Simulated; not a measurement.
# C2H9N3Si: single points with varied inputs

How do the results and run time of C2H9N3Si respond when the settings are drawn wide?

The runs use an electronic-structure code, Gaussian basis; the settings change from run to run.

### 1 The relaxed structure

An earlier PBE0-D4 in a triple-zeta def2 set relaxation fixed the geometry.

15 atoms, charge 0, spin multiplicity 1.

Atoms are counted from 1 here; the program's logs count them from 0.

Bond lengths: C1–C2 1.331 Å, C1–H7 1.087 Å, C1–H8 1.087 Å, C2–Si3 1.866 Å, C2–H9 1.090 Å, Si3–N4 1.719 Å, Si3–N5 1.716 Å, Si3–N6 1.719 Å, N4–H10 1.007 Å, N4–H11 1.007 Å, N5–H12 1.007 Å, N5–H13 1.007 Å, N6–H14 1.007 Å, N6–H15 1.007 Å. Angles: C2–C1–H7 121.3°, C2–C1–H8 122.5°, H7–C1–H8 116.2°, C1–C2–Si3 124.3°, C1–C2–H9 117.4°, Si3–C2–H9 118.2°, C2–Si3–N4 105.5°, C2–Si3–N5 119.6°, C2–Si3–N6 104.0°, N4–Si3–N5 103.1°, N4–Si3–N6 122.4°, N5–Si3–N6 103.5°, Si3–N4–H10 119.2°, Si3–N4–H11 120.2°, H10–N4–H11 111.1°, Si3–N5–H12 119.5°, Si3–N5–H13 118.9°, H12–N5–H13 111.5° and more.

### 2 PBE0-DH/6-31++G**

Options: a grid of angular degree 11, high accuracy.

in.yaml reads:

```yaml
crystal:
  periodic: [false, false, false]
  atoms:
    - {symbol: C, position_ang: [-0.029902, -2.280371, 0.568276]}
    - {symbol: C, position_ang: [-0.317948, -1.038000, 0.949351]}
    - {symbol: Si, position_ang: [0.010378, 0.481976, -0.082431]}
    - {symbol: N, position_ang: [0.159507, -0.083154, -1.699150]}
    - {symbol: N, position_ang: [1.459583, 1.369369, 0.155139]}
    - {symbol: N, position_ang: [-1.218745, 1.583893, 0.398046]}
    - {symbol: H, position_ang: [0.414557, -2.484877, -0.402178]}
    - {symbol: H, position_ang: [-0.213639, -3.143203, 1.203649]}
    - {symbol: H, position_ang: [-0.748159, -0.904338, 1.942359]}
    - {symbol: H, position_ang: [0.479721, 0.550419, -2.413809]}
    - {symbol: H, position_ang: [-0.506036, -0.741625, -2.069266]}
    - {symbol: H, position_ang: [2.339877, 0.964332, -0.118355]}
    - {symbol: H, position_ang: [1.555026, 1.933266, 0.983548]}
    - {symbol: H, position_ang: [-1.269769, 2.500493, -0.017011]}
    - {symbol: H, position_ang: [-2.136252, 1.241019, 0.631333]}
basis:
  gaussian: {orbitals: "6-31++G**", final_grid: {core_spheres: 5, valence_spheres: 4, degree: 11}}
hamiltonian: {xc: {name: PBE0-DH}}
accuracy: high
output: {forces: true}
```

The run is started by

```sh
$ dft run in.yaml --threads 4 --pin off --events-out ev --progress --plain --max-ram 11315MiB
```

The log of the run, shortened:

```text
Functional definition: PBE0-DH
  name "PBE0-DH"
  cite "Brémond & Adamo, J. Chem. Phys. 135, 024106 (2011) doi:10.1063/1.3604569"
  cite "Perdew, Burke & Ernzerhof, Phys. Rev. Lett. 77, 3865 (1996) doi:10.1103/PhysRevLett.77.3865"
[...]
3763 factors; integrals over basis functions are off by at most 3.9e-9 eV
[...]
mean field -14554.83159438 eV, -534.8801954744 hartree, gradient 3.2e-8 eV, S^2 0.000000; 0 other end points of the search recorded, 0 dependent functions left out
10 core orbitals not correlated: weight in the atoms' cores, before any rotation towards them, 1.000 or more for the frozen orbitals, at most 0.000 for the correlated occupied ones
reference -14554.83159867 eV, -534.8801956318 hartree; 18, 18 occupied and 144, 144 virtual orbitals, 3763 factors
second order -29.98933644 eV of doubles, -0.00000000 eV of singles
[...]
Total energy: -14558.58026572 eV, -535.0179566051 hartree
Atom 0 at    -0.029902    -2.280371     0.568276 Å, force     0.044390    -0.288732    -0.128164 eV/Å
Atom 1 at    -0.317948    -1.038000     0.949351 Å, force    -0.026936     0.235830     0.109765 eV/Å
Atom 2 at     0.010378     0.481976    -0.082431 Å, force    -0.016084    -0.178294     0.176527 eV/Å
Atom 3 at     0.159507    -0.083154    -1.699150 Å, force    -0.027355    -0.003551    -0.290704 eV/Å
Atom 4 at     1.459583     1.369369     0.155139 Å, force     0.164252     0.054490     0.046533 eV/Å
Atom 5 at    -1.218745     1.583893     0.398046 Å, force    -0.232642     0.148566    -0.015966 eV/Å
Atom 6 at     0.414557    -2.484877    -0.402178 Å, force    -0.011104    -0.049912     0.058441 eV/Å
Atom 7 at    -0.213639    -3.143203     1.203649 Å, force     0.004459     0.053456    -0.038613 eV/Å
Atom 8 at    -0.748159    -0.904338     1.942359 Å, force    -0.003482     0.009835    -0.049243 eV/Å
Atom 9 at     0.479721     0.550419    -2.413809 Å, force    -0.005425    -0.067039     0.034834 eV/Å
Atom 10 at    -0.506036    -0.741625    -2.069266 Å, force     0.066583     0.017566     0.035661 eV/Å
Atom 11 at     2.339877     0.964332    -0.118355 Å, force    -0.002131     0.063286     0.044955 eV/Å
Atom 12 at     1.555026     1.933266     0.983548 Å, force    -0.005649    -0.012735    -0.082760 eV/Å
Atom 13 at    -1.269769     2.500493    -0.017011 Å, force     0.000256    -0.055160     0.046400 eV/Å
Atom 14 at    -2.136252     1.241019     0.631333 Å, force     0.050868     0.072394     0.052335 eV/Å
Dipole moment:    -0.127709     0.027001    -0.112099 e Å
```

Wall time 20 s (4 threads of Intel Xeon Platinum 8488C, shared host); peak memory 1.1 GiB.

Largest force 0.319 eV/Å, dipole 0.83 D.

### 3 r2SCANh/cc-pVTZ

Options: D3(BJ) dispersion, high accuracy.

in.yaml, as its differences from that of step 2:

```diff
@@ -19,5 +19,4 @@
 basis:
-  gaussian: {orbitals: "6-31++G**", final_grid: {core_spheres: 5, valence_spheres: 4, degree: 11}}
-hamiltonian: {xc: {name: PBE0-DH}}
+  gaussian: {orbitals: cc-pVTZ}
+hamiltonian: {xc: {name: r2SCANh}, dispersion: d3bj}
 accuracy: high
-output: {forces: true}
```

The command is unchanged.

The log of the run, shortened:

```text
Warning: the engine holds no damping parameters fitted to this dispersion correction and functional, so the run takes those fitted to r2scanh beside the three-body term, which d3bj leaves out (hamiltonian.dispersion, under Limitations)
Functional definition: r2SCANh
  name "r2SCANh"
  cite "Bursch, Neugebauer, Ehlert & Grimme, J. Chem. Phys. 156, 134105 (2022) doi:10.1063/5.0086040"
  cite "Furness, Kaplan, Ning, Perdew & Sun, J. Phys. Chem. Lett. 11, 8208 (2020) doi:10.1021/acs.jpclett.0c02405"
  cite "Furness, Kaplan, Ning, Perdew & Sun, J. Phys. Chem. Lett. 11, 9248 (2020) doi:10.1021/acs.jpclett.0c03077"
  parent r2scan
[...]
5632 factors; integrals over basis functions are off by at most 3.8e-8 eV
[...]
mean field -14568.79325304 eV, -535.3932769664 hartree, gradient 7.9e-8 eV, S^2 0.000000; 0 other end points of the search recorded, 0 dependent functions left out
reference -14568.79325407 eV, -535.3932770043 hartree; 28, 28 occupied and 282, 282 virtual orbitals, 5632 factors
Total energy: -14568.90470915 eV, -535.3973729029 hartree
```

Run time: 29 s. Hardware: 4 threads of Intel Xeon Platinum 8488C, shared host; peak memory 3.3 GiB.

### 4 PBEsol/x2c-TZVPPall

in.yaml, as its differences from that of step 3:

```diff
@@ -19,4 +19,4 @@
 basis:
-  gaussian: {orbitals: cc-pVTZ}
-hamiltonian: {xc: {name: r2SCANh}, dispersion: d3bj}
-accuracy: high
+  gaussian: {orbitals: x2c-TZVPPall}
+hamiltonian: {xc: {name: PBEsol}}
+output: {forces: true}
```

The command is unchanged.

The log of the run, shortened:

```text
Functional definition: PBEsol
  name "PBEsol"
  cite "Perdew et al., Phys. Rev. Lett. 100, 136406 (2008) doi:10.1103/PhysRevLett.100.136406"
  cite "Perdew, Burke & Ernzerhof, Phys. Rev. Lett. 77, 3865 (1996) doi:10.1103/PhysRevLett.77.3865"
  parent pbesol
[...]
1658 factors; their error is unknown
[...]
mean field -14539.79760185 eV, -534.3277064391 hartree, gradient 4.6e-5 eV, S^2 0.000000; 0 other end points of the search recorded, 0 dependent functions left out
[...]
reference -14539.79764754 eV, -534.3277081184 hartree; 28, 28 occupied and 295, 295 virtual orbitals, 1658 factors
Total energy: -14539.79764754 eV, -534.3277081184 hartree
Relativity: scalar
Atom 0 at    -0.029902    -2.280371     0.568276 Å, force     0.018695    -0.113214    -0.021567 eV/Å
Atom 1 at    -0.317948    -1.038000     0.949351 Å, force    -0.005124     0.324495    -0.150003 eV/Å
[...]
Atom 5 at    -1.218745     1.583893     0.398046 Å, force     0.319988    -0.116757     0.159731 eV/Å
Atom 6 at     0.414557    -2.484877    -0.402178 Å, force     0.142074    -0.050832    -0.326199 eV/Å
Atom 7 at    -0.213639    -3.143203     1.203649 Å, force    -0.053531    -0.271143     0.202071 eV/Å
Atom 8 at    -0.748159    -0.904338     1.942359 Å, force    -0.130400     0.061242     0.303514 eV/Å
Atom 9 at     0.479721     0.550419    -2.413809 Å, force     0.153173     0.287633    -0.325047 eV/Å
Atom 10 at    -0.506036    -0.741625    -2.069266 Å, force    -0.301857    -0.310751    -0.157261 eV/Å
Atom 11 at     2.339877     0.964332    -0.118355 Å, force     0.394358    -0.186497    -0.129124 eV/Å
Atom 12 at     1.555026     1.933266     0.983548 Å, force     0.032403     0.255426     0.375195 eV/Å
Atom 13 at    -1.269769     2.500493    -0.017011 Å, force    -0.022478     0.418781    -0.192308 eV/Å
Atom 14 at    -2.136252     1.241019     0.631333 Å, force    -0.409007    -0.163634     0.117061 eV/Å
Dipole moment:    -0.097572     0.086001    -0.115257 e Å
```

It took 4 s on 4 threads of Intel Xeon Platinum 8488C, shared host.

Largest force 0.461 eV/Å, dipole 0.83 D.

### 5 PBEsol/aug-pcseg-2

Set apart from the defaults: D3(BJ) with three-body dispersion.

in.yaml, as its differences from that of step 4:

```diff
@@ -19,4 +19,4 @@
 basis:
-  gaussian: {orbitals: x2c-TZVPPall}
-hamiltonian: {xc: {name: PBEsol}}
+  gaussian: {orbitals: aug-pcseg-2}
+hamiltonian: {xc: {name: PBEsol}, dispersion: d3bjatm}
 output: {forces: true}
```

Same command.

The log of the run, shortened:

```text
Functional definition: PBEsol
  name "PBEsol"
  cite "Perdew et al., Phys. Rev. Lett. 100, 136406 (2008) doi:10.1103/PhysRevLett.100.136406"
  cite "Perdew, Burke & Ernzerhof, Phys. Rev. Lett. 77, 3865 (1996) doi:10.1103/PhysRevLett.77.3865"
  parent pbesol
[...]
1843 factors; their error is unknown
[...]
mean field -14520.44334460 eV, -533.6164506040 hartree, gradient 3.0e-5 eV, S^2 0.000000; 0 other end points of the search recorded, 0 dependent functions left out
[...]
reference -14520.44342893 eV, -533.6164537031 hartree; 28, 28 occupied and 459, 459 virtual orbitals, 1843 factors
Total energy: -14520.58968523 eV, -533.6218285230 hartree
Atom 0 at    -0.029902    -2.280371     0.568276 Å, force     0.019876    -0.117315    -0.036901 eV/Å
Atom 1 at    -0.317948    -1.038000     0.949351 Å, force     0.000031     0.328425    -0.126977 eV/Å
[...]
Atom 5 at    -1.218745     1.583893     0.398046 Å, force     0.293663    -0.105156     0.137949 eV/Å
Atom 6 at     0.414557    -2.484877    -0.402178 Å, force     0.145580    -0.056405    -0.324423 eV/Å
Atom 7 at    -0.213639    -3.143203     1.203649 Å, force    -0.053594    -0.269691     0.200825 eV/Å
Atom 8 at    -0.748159    -0.904338     1.942359 Å, force    -0.133459     0.067572     0.305448 eV/Å
Atom 9 at     0.479721     0.550419    -2.413809 Å, force     0.161161     0.289299    -0.331742 eV/Å
Atom 10 at    -0.506036    -0.741625    -2.069266 Å, force    -0.300750    -0.318381    -0.161162 eV/Å
Atom 11 at     2.339877     0.964332    -0.118355 Å, force     0.401754    -0.184599    -0.135029 eV/Å
Atom 12 at     1.555026     1.933266     0.983548 Å, force     0.035158     0.265451     0.377919 eV/Å
Atom 13 at    -1.269769     2.500493    -0.017011 Å, force    -0.020118     0.429768    -0.188531 eV/Å
Atom 14 at    -2.136252     1.241019     0.631333 Å, force    -0.413840    -0.164412     0.126083 eV/Å
Dipole moment:    -0.097931     0.062982    -0.105584 e Å
```

Run time: 7.5 s. Hardware: 4 threads of Intel Xeon Platinum 8488C, shared host; peak memory 0.9 GiB.

Largest force 0.470 eV/Å, dipole 0.75 D.

### 6 wPBEh/x2c-TZVPPall

Set apart from the defaults: atoms shaken by 0.08 Å, relativity set to scalar, the search for lower states set to full.

in.yaml reads:

```yaml
crystal:
  periodic: [false, false, false]
  atoms:
    - {symbol: C, position_ang: [0.039062, -2.210415, 0.498743]}
    - {symbol: C, position_ang: [-0.324693, -1.117799, 0.981323]}
    - {symbol: Si, position_ang: [0.093217, 0.576367, -0.214833]}
    - {symbol: N, position_ang: [0.134961, -0.011188, -1.696536]}
    - {symbol: N, position_ang: [1.414004, 1.334668, 0.104121]}
    - {symbol: N, position_ang: [-1.258590, 1.453675, 0.396617]}
    - {symbol: H, position_ang: [0.470414, -2.554047, -0.490682]}
    - {symbol: H, position_ang: [-0.182661, -3.089968, 1.214971]}
    - {symbol: H, position_ang: [-0.664771, -0.811857, 1.967967]}
    - {symbol: H, position_ang: [0.547772, 0.617148, -2.440038]}
    - {symbol: H, position_ang: [-0.435903, -0.760420, -2.115155]}
    - {symbol: H, position_ang: [2.269693, 1.081386, 0.022158]}
    - {symbol: H, position_ang: [1.642110, 2.025688, 1.068864]}
    - {symbol: H, position_ang: [-1.282596, 2.617354, 0.131957]}
    - {symbol: H, position_ang: [-2.102760, 1.288902, 0.557895]}
basis:
  gaussian: {orbitals: x2c-TZVPPall}
hamiltonian: {xc: {name: wPBEh}, pseudopotentials: {relativity: scalar}}
scf: {lower_state_search: full}
output: {forces: true}
```

Same command.

The log of the run, shortened:

```text
Functional definition: wPBEh
  name "wPBEh"
  cite "Heyd, Scuseria & Ernzerhof, J. Chem. Phys. 118, 8207 (2003) doi:10.1063/1.1564060"
  cite "Krukau, Vydrov, Izmaylov & Scuseria, J. Chem. Phys. 125, 224106 (2006) doi:10.1063/1.2404663"
  cite "Heyd & Scuseria, J. Chem. Phys. 120, 7274 (2004) doi:10.1063/1.1668634"
  cite "Ernzerhof & Perdew, J. Chem. Phys. 109, 3313 (1998) doi:10.1063/1.476928"
  cite "Perdew, Burke & Ernzerhof, Phys. Rev. Lett. 77, 3865 (1996) doi:10.1103/PhysRevLett.77.3865"
  parent pbe
[...]
1658 factors; their error is unknown
138 factors; integrals over basis functions are off by at most 3.2e-7 eV
[...]
mean field -14579.25712393 eV, -535.7778171292 hartree, gradient 3.7e-5 eV, S^2 0.000000; 1 other end points of the search recorded, 0 dependent functions left out
[...]
Atom 5 at    -1.258590     1.453675     0.396617 Å, force     9.162086     7.869727    -2.945061 eV/Å
Atom 6 at     0.470414    -2.554047    -0.490682 Å, force    -0.566278     1.071694     1.113021 eV/Å
Atom 7 at    -0.182661    -3.089968     1.214971 Å, force     0.690576     0.524883    -1.328128 eV/Å
Atom 8 at    -0.664771    -0.811857     1.967967 Å, force    -0.179473    -0.874980    -0.014969 eV/Å
Atom 9 at     0.547772     0.617148    -2.440038 Å, force    -0.771965    -1.322847     1.096147 eV/Å
Atom 10 at    -0.435903    -0.760420    -2.115155 Å, force     0.616582     0.902984     0.655454 eV/Å
Atom 11 at     2.269693     1.081386     0.022158 Å, force     6.720998    -2.738187    -1.732192 eV/Å
Atom 12 at     1.642110     2.025688     1.068864 Å, force    -1.985776    -2.553855    -3.755428 eV/Å
Atom 13 at    -1.282596     2.617354     0.131957 Å, force     0.290122    -4.314250     0.923052 eV/Å
Atom 14 at    -2.102760     1.288902     0.557895 Å, force    -8.784286    -2.633927     1.660978 eV/Å
Dipole moment:     0.205687     0.417799    -0.262650 e Å
```

It took 11 s on 4 threads of Intel Xeon Platinum 8488C, shared host; peak memory 1.3 GiB.

Largest force 12.432 eV/Å, dipole 2.57 D.

(Continued in part 2 of 2.)
